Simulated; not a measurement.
# Ti3C2: energy landscapes, part 2 of 2

The task, for Ti3C2: get the zone-centre phonons and trace the energy along mode 1.

DFT PBEsol, scalar-relativistic, plane waves, PAW. The steps go on from the part before.

### Step 8. x = 0.100 Å

The input, input.yaml:

```yaml
crystal:
  lattice:
    - [3.0420899491, 0.0, 0.0]
    - [-1.5210449746, 2.6345271765, 0.0]
    - [0.0, 0.0, 14.9846493651]
  atoms:
    - { symbol: Ti, position: [0.3004611955, 0.6666666667, 0.843791465] }
    - { symbol: Ti, position: [0.6995388045, 0.3333333333, 0.343791465] }
    - { symbol: Ti, position: [0.6337945289, 0.3333333333, 0.156208535] }
    - { symbol: Ti, position: [0.3662054711, 0.6666666667, 0.656208535] }
    - { symbol: Ti, position: [-0.0307113533, 0.0, 0.0] }
    - { symbol: Ti, position: [0.0307113533, 0.0, 0.5] }
    - { symbol: C, position: [0.6352904957, 0.3333333333, 0.9143810442] }
    - { symbol: C, position: [0.3647095043, 0.6666666667, 0.4143810442] }
    - { symbol: C, position: [0.6980428376, 0.3333333333, 0.5856189558] }
    - { symbol: C, position: [0.3019571624, 0.6666666667, 0.0856189558] }
basis:
  ecutwfc: 420
kpoints:
  mp_grid: { grid: [18, 18, 4] }
hamiltonian:
  xc: pbesol
scf:
  occupations: { method: gaussian, width: 0.15 }
output:
  forces: true
  stress: true
  eigenvalues: true
  write_density: true
  write_potential: true
  elf: true
  volumetric_format: npy
```

Run with:

```bash
$ dft run input.yaml --threads 2 --pin off --max-ram 5120MiB --backend cpu --events-out ev --progress --plain --runs-dir out
```

Output:

```text
Warning: RAYON_NUM_THREADS=2 ignored (pool sized by the plan → 2); use --threads N
Engine: dft, aarch64-unknown-linux-gnu
Pseudopotentials: kind: paw
Pseudopotential: Ti, paw, valence charge 12, recommended cutoff 420 eV (normal), Ti.paw
Pseudopotential: C, paw, valence charge 4, recommended cutoff 420 eV (normal), C.paw
Functional definition: PBEsol
  exchange = pbesol_x
  correlation = pbesol_c
Crystal: 10 atoms, lattice volume = 120.094 Å³
Basis set: ecut = 420 eV, 2355 PW (Γ), exchange–correlation on 48×48×216 points (8 copies of the dense FFT grid, shifted against one another)
Bands: 54, of which v1, the nominal top of the filled ones, is band 44 counted from 1 (43 counted from 0)
Symmetry: 4 space group operations
Space group: C2221 (ITA 20), of the structure as read, at distance tolerance 4.9e-5 Å
k-points: 273 of 1296 (time reversal used)
Non-local potential: Ti, projectors of the file, l = 0: 3, l = 1: 2, l = 2: 3, l = 3: 1
Non-local potential: C, projectors of the file, l = 0: 2, l = 1: 2, l = 2: 1
PAW form: soft (Blöchl's): semilocal exchange-correlation on the pseudo side does not see the compensation charge
PAW frozen core: Ti, regenerated for the run's functional, and the local potential with it (the file was generated under x = pbe(κ = 0.804, μ = 0.2195149727645171), c = pbe(β = 0.06672455060314922))
PAW frozen core: C, regenerated for the run's functional, and the local potential with it (the file was generated under x = pbe(κ = 0.804, μ = 0.2195149727645171), c = pbe(β = 0.06672455060314922))
PAW one-centre angular grid: Ti, 590 points (default); XC on 64 Gauss nodes
PAW one-centre angular grid: C, 110 points (default); XC on 64 Gauss nodes
Initial density: superposition of atomic densities (neutral atoms: chi_scale 0, normalization atom), corrected by the library's trained network
Initial wavefunctions: pseudopotential atomic-orbital guess
Functional: x = pbesol(κ = 0.804, μ = 0.12345679012345678), c = pbesol(β = 0.046)
SCF iter   1: F=—  HF=-15837.876366 eV  |F-HF|=—  |Δ(HF+E_count)|=         —  Δρ=9.88e-3  dr2=1.08e-1  ethr=1.77e-3  ⟨swp⟩=4.6  Hψ=56170  notcnv=0
preconditioner: auto → Kerker (q_TF=auto, 2.591 Å⁻¹)  [metal: Δε(μ)=0.001 eV  Ē_g=5.769 eV  σ=0.150 eV  W_gap=0.00  n_scr=42 (ndim 8)  ℏωp=21.4 eV  f_vac=0.000  D(μ)=2.72/eV (n_scr^D=8)]
SCF iter   2: F=—  HF=-15837.852883 eV  |F-HF|=—  |Δ(HF+E_count)|=   2.35e-2  Δρ=5.07e-3  dr2=3.01e-2  ethr=1.23e-4  ⟨swp⟩=2.3  Hψ=20365  notcnv=0
SCF iter   3: F=—  HF=-15837.846739 eV  |F-HF|=—  |Δ(HF+E_count)|=   6.14e-3  Δρ=1.18e-3  dr2=2.39e-3  ethr=3.42e-5  ⟨swp⟩=2.0  Hψ=18770  notcnv=0
SCF iter   4: F=—  HF=-15837.846488 eV  |F-HF|=—  |Δ(HF+E_count)|=   2.51e-4  Δρ=4.92e-4  dr2=4.29e-4  ethr=2.72e-6  ⟨swp⟩=2.0  Hψ=18397  notcnv=0
SCF iter   5: F=—  HF=-15837.846392 eV  |F-HF|=—  |Δ(HF+E_count)|=   9.60e-5  Δρ=1.29e-4  dr2=4.43e-5  ethr=4.88e-7  ⟨swp⟩=2.0  Hψ=19197  notcnv=0
SCF iter   6: F=—  HF=-15837.846289 eV  |F-HF|=—  |Δ(HF+E_count)|=   1.03e-4  Δρ=3.76e-5  dr2=3.33e-6  ethr=5.04e-8  ⟨swp⟩=2.0  Hψ=16618  notcnv=0  defer=34
SCF iter   7: F=—  HF=-15837.846289 eV  |F-HF|=—  |Δ(HF+E_count)|=   6.20e-7  Δρ=1.27e-5  dr2=8.43e-7  ethr=3.79e-9  ⟨swp⟩=2.0  Hψ=19067  notcnv=0  defer=56
SCF iter   8: F=-15837.846289 eV  HF=-15837.846289 eV  |F-HF|=1.57e-8  |Δ(HF+E_count)|=   8.92e-8  Δρ=3.90e-6  dr2=2.70e-8  ethr=1.14e-10  ⟨swp⟩=12.5  Hψ=94069  notcnv=0
SCF 1 converged in 8 iterations: F = -15837.846289 eV  dr2 = 2.70e-8
SCF converged after 8 iterations
Free energy (F): -15837.846289 eV
Harris-Foulkes:  -15837.846289 eV  (|F-HF|=1.57e-8)
Internal energy: -15837.814806 eV  (E = F + TS)
E sigma→0 (E₀):  -15837.830547 eV
Entropy (-TS):   -0.031482 eV (-3.148 meV/atom)
Fermi energy:    13.826319 eV
--- Per-component energies (eV) ---
  E_band       = -821.784922
  E_kinetic    = 2001.802329
  E_local      = -5643.876194  (includes V_loc(G=0)·N_el)
  E_nonlocal   = 154.336009
  E_hartree    = 2344.547389
  E_xc         = -780.470225
  E_vxc        = -978.997793  (∫ρ·V_xc dr)
  E_paw        = -6512.200318  (= ΣΔE_a)
  E_vpaw       = -1044.147099  (= ΣTr[D̂ρ^β])
  E_aug_tail   = 0.000722  (compensation charges beyond the density's cutoff)
  E_ewald      = -7402.875226
  E_core_change = 0.920708  (= ΣΔE_core)
  E_smearing   = -0.031482  (= −TS)
  E_closure    = 0.000000  (closes the sum)
  Σ components = -15837.846289   (vs F -15837.846289, Δ=0.00e0)
--- Forces (eV/Å), atoms counted from 1 ---
  atom   1  Ti    -0.02543709    -0.00146863    -0.00019430
  atom   2  Ti     0.02543709     0.00146863    -0.00019430
  atom   3  Ti    -0.02543709     0.00146863     0.00019430
  atom   4  Ti     0.02543709    -0.00146863     0.00019430
  atom   5  Ti    -0.02642559    -0.00000000     0.00000000
  atom   6  Ti     0.02642559     0.00000000     0.00000000
  atom   7  C     -0.00732827     0.00196241    -0.00646320
  atom   8  C      0.00732827    -0.00196241    -0.00646320
  atom   9  C      0.00732827     0.00196241     0.00646320
  atom  10  C     -0.00732827    -0.00196241     0.00646320
  max |Σ_I F_I| component: 3.47e-18 eV/Å
--- Stress (GPa, compression-positive) ---
        0.131331       0.000000       0.000000
        0.000000       0.013292      -0.000000
        0.000000      -0.000000      -0.117413
  P = ⅓ Tr σ = 0.0091 GPa (0.091 kbar)
--- Band table (eV; the first three rows and the last of 273) ---
  k-point 0: bands = ["-42.8093", "-42.7998", "-42.7802", "-42.7692", "-42.5805", "-42.5790", "-19.5603", "-19.4228", "-19.3990", "-19.1810", "-18.9619", "-18.9608", "-18.9574", "-18.9564", "-18.9516", "-18.9402", "-18.9402", "-18.9353", "-18.9328", "-18.8684", "-18.7594", "-18.7593", "-18.7588", "-18.7587", "1.6845", "1.7641", "3.1692", "3.3197", "7.7930", "8.1893", "10.0885", "10.7512", "10.7521", "10.7908", "10.7921", "10.9649", "11.7141", "11.9402", "11.9432", "12.0318", "12.0336", "12.1291", "14.0475", "14.1942", "14.1987", "14.3228", "14.3304", "14.3348", "15.1330", "15.1486", "15.2762", "15.2831", "15.5146", "15.5214"]
  k-point 1: bands = ["-42.8082", "-42.8018", "-42.7780", "-42.7704", "-42.5803", "-42.5792", "-19.5501", "-19.4735", "-19.3394", "-19.2074", "-18.9613", "-18.9603", "-18.9582", "-18.9572", "-18.9401", "-18.9394", "-18.9393", "-18.9359", "-18.9286", "-18.8773", "-18.7593", "-18.7592", "-18.7589", "-18.7588", "1.6954", "1.7516", "3.1918", "3.2981", "7.8429", "8.1203", "10.2032", "10.7562", "10.7569", "10.7850", "10.7858", "10.8000", "11.8213", "11.9539", "11.9553", "12.0200", "12.0200", "12.0952", "14.0841", "14.2109", "14.2172", "14.2700", "14.3080", "14.3197", "15.1783", "15.1902", "15.2838", "15.2902", "15.5013", "15.5072"]
  k-point 2: bands = ["-42.8054", "-42.8054", "-42.7738", "-42.7738", "-42.5798", "-42.5798", "-19.5204", "-19.5204", "-19.2680", "-19.2680", "-18.9598", "-18.9598", "-18.9589", "-18.9589", "-18.9378", "-18.9378", "-18.9375", "-18.9375", "-18.9015", "-18.9015", "-18.7591", "-18.7591", "-18.7590", "-18.7590", "1.7227", "1.7227", "3.2454", "3.2454", "7.9725", "7.9725", "10.4821", "10.4821", "10.7711", "10.7711", "10.7714", "10.7714", "11.9690", "11.9690", "11.9871", "11.9871", "12.0058", "12.0058", "14.1742", "14.1742", "14.2554", "14.2554", "14.2663", "14.2663", "15.2625", "15.2625", "15.2694", "15.2694", "15.4944", "15.4944"]
  k-point 272: bands = ["-42.7463", "-42.7463", "-42.7169", "-42.7169", "-42.5343", "-42.5343", "-19.4033", "-19.4033", "-19.3351", "-19.3351", "-19.2803", "-19.2803", "-19.2094", "-19.2094", "-19.1364", "-19.1364", "-19.1178", "-19.1178", "-18.9911", "-18.9911", "-18.9199", "-18.9199", "-18.8866", "-18.8866", "3.7777", "3.7777", "3.8925", "3.8925", "8.9283", "8.9283", "9.6841", "9.6841", "10.3623", "10.3623", "10.5344", "10.5344", "10.7003", "10.7003", "10.9711", "10.9711", "12.7400", "12.7400", "13.2913", "13.2913", "14.0923", "14.0923", "14.4782", "14.4782", "15.0024", "15.0024", "16.3590", "16.3590", "16.4854", "16.4854"]
```

It took 99 s on 2 threads of Arm Neoverse V2, shared host; peak memory 1.3 GiB.

The maps below are laid out on this run's own conventional cell (a, b, c = 3.042, 5.269, 14.985 Å).

Density in a lattice plane of the grid's cell (edges 5.27 and 14.98 Å, at 0.031 of the third edge), which holds Ti and C.

Ten even steps from '0' (0.10 e/Å³) to '9' (10.07 e/Å³):
```
10000000
00000110
00570000
00010000
00000000
00120000
00580000
00000110
10000100
92000002
10010000
00110000
00000850
00000210
00000000
00000100
00000750
00110000
10000000
92000002
```
Columns run along the first of these edges and rows up along the second, over one cell in 8 and 20 even steps from the bottom left corner. Atoms in the plane (fractional): Ti at (0.67, 0.34), Ti at (0.33, 0.66), Ti at (1.00, 0.50), C at (0.33, 0.41), C at (0.67, 0.59).

ELF in the same plane.

Values, 12 rows by 6 columns:
```
0.13 0.27 0.11 0.71 0.21 0.72
0.26 0.27 0.25 0.18 0.53 0.20
0.70 0.40 0.08 0.36 0.60 0.62
0.29 0.31 0.10 0.20 0.57 0.25
0.12 0.20 0.10 0.72 0.07 0.73
0.00 0.25 0.40 0.20 0.40 0.25
0.12 0.73 0.07 0.72 0.10 0.20
0.29 0.25 0.57 0.20 0.10 0.31
0.70 0.62 0.60 0.36 0.08 0.40
0.26 0.20 0.53 0.18 0.24 0.27
0.13 0.72 0.21 0.71 0.11 0.27
0.12 0.22 0.37 0.17 0.37 0.22
```
Columns run along the first of these edges and rows up along the second, over one cell in 6 and 12 even steps from the bottom left corner. Atoms in the plane (fractional): Ti at (0.67, 0.34), Ti at (0.33, 0.66), Ti at (1.00, 0.50), C at (0.33, 0.41), C at (0.67, 0.59).

Both are smooth fields of the valence electrons: close to the nuclei they are not physical.

Maxima of ELF outside the ion cores: 0.80 in the shell around C, 0.7 Å from C; 0.80 beside C, off the lines to its neighbours, 0.8 Å from C; 0.71 between the atoms, 2.1 Å from Ti.

### Step 9. All points together

The scan, with free energies counted from the undisturbed cell:

| x (Å) | ΔE (meV/cell) | force along the mode (eV/Å) | pressure (GPa) |
| --- | --- | --- | --- |
| -0.400 | -108.8 | -0.371 | 0.3 |
| -0.200 | -34.4 | -0.317 | 0.0 |
| 0.000 | 0.0 | 0.000 | 0.0 |
| 0.100 | -9.1 | 0.179 | 0.0 |
| 0.300 | -70.3 | 0.386 | 0.1 |

### Step 10. Results

This closing draws on all 2 parts.

| quantity | value |
| --- | --- |
| modes | 30 from 40i to 677 cm⁻¹ |
| harmonic wavenumber of the mode (frozen normal mode) | 40i cm⁻¹ |
| the same from the force at an amplitude of 0.100 Å (frozen normal mode) | 39i cm⁻¹ |
| lowest sampled point (frozen normal mode) | 108.8 meV/cell below the start, at x = -0.400 Å |

2 modes are unstable at this geometry, the strongest at 40i cm⁻¹. Frozen normal mode: the force at the smallest amplitude gives 39i cm⁻¹ against 40i cm⁻¹ from the phonon run, so the curve is close to a parabola there. The mode is unstable: the energy falls by 108.8 meV/cell at x = -0.400 Å, the end of the range, so the minimum lies farther out. Cell and other modes are frozen, so the relaxed gain would be larger.
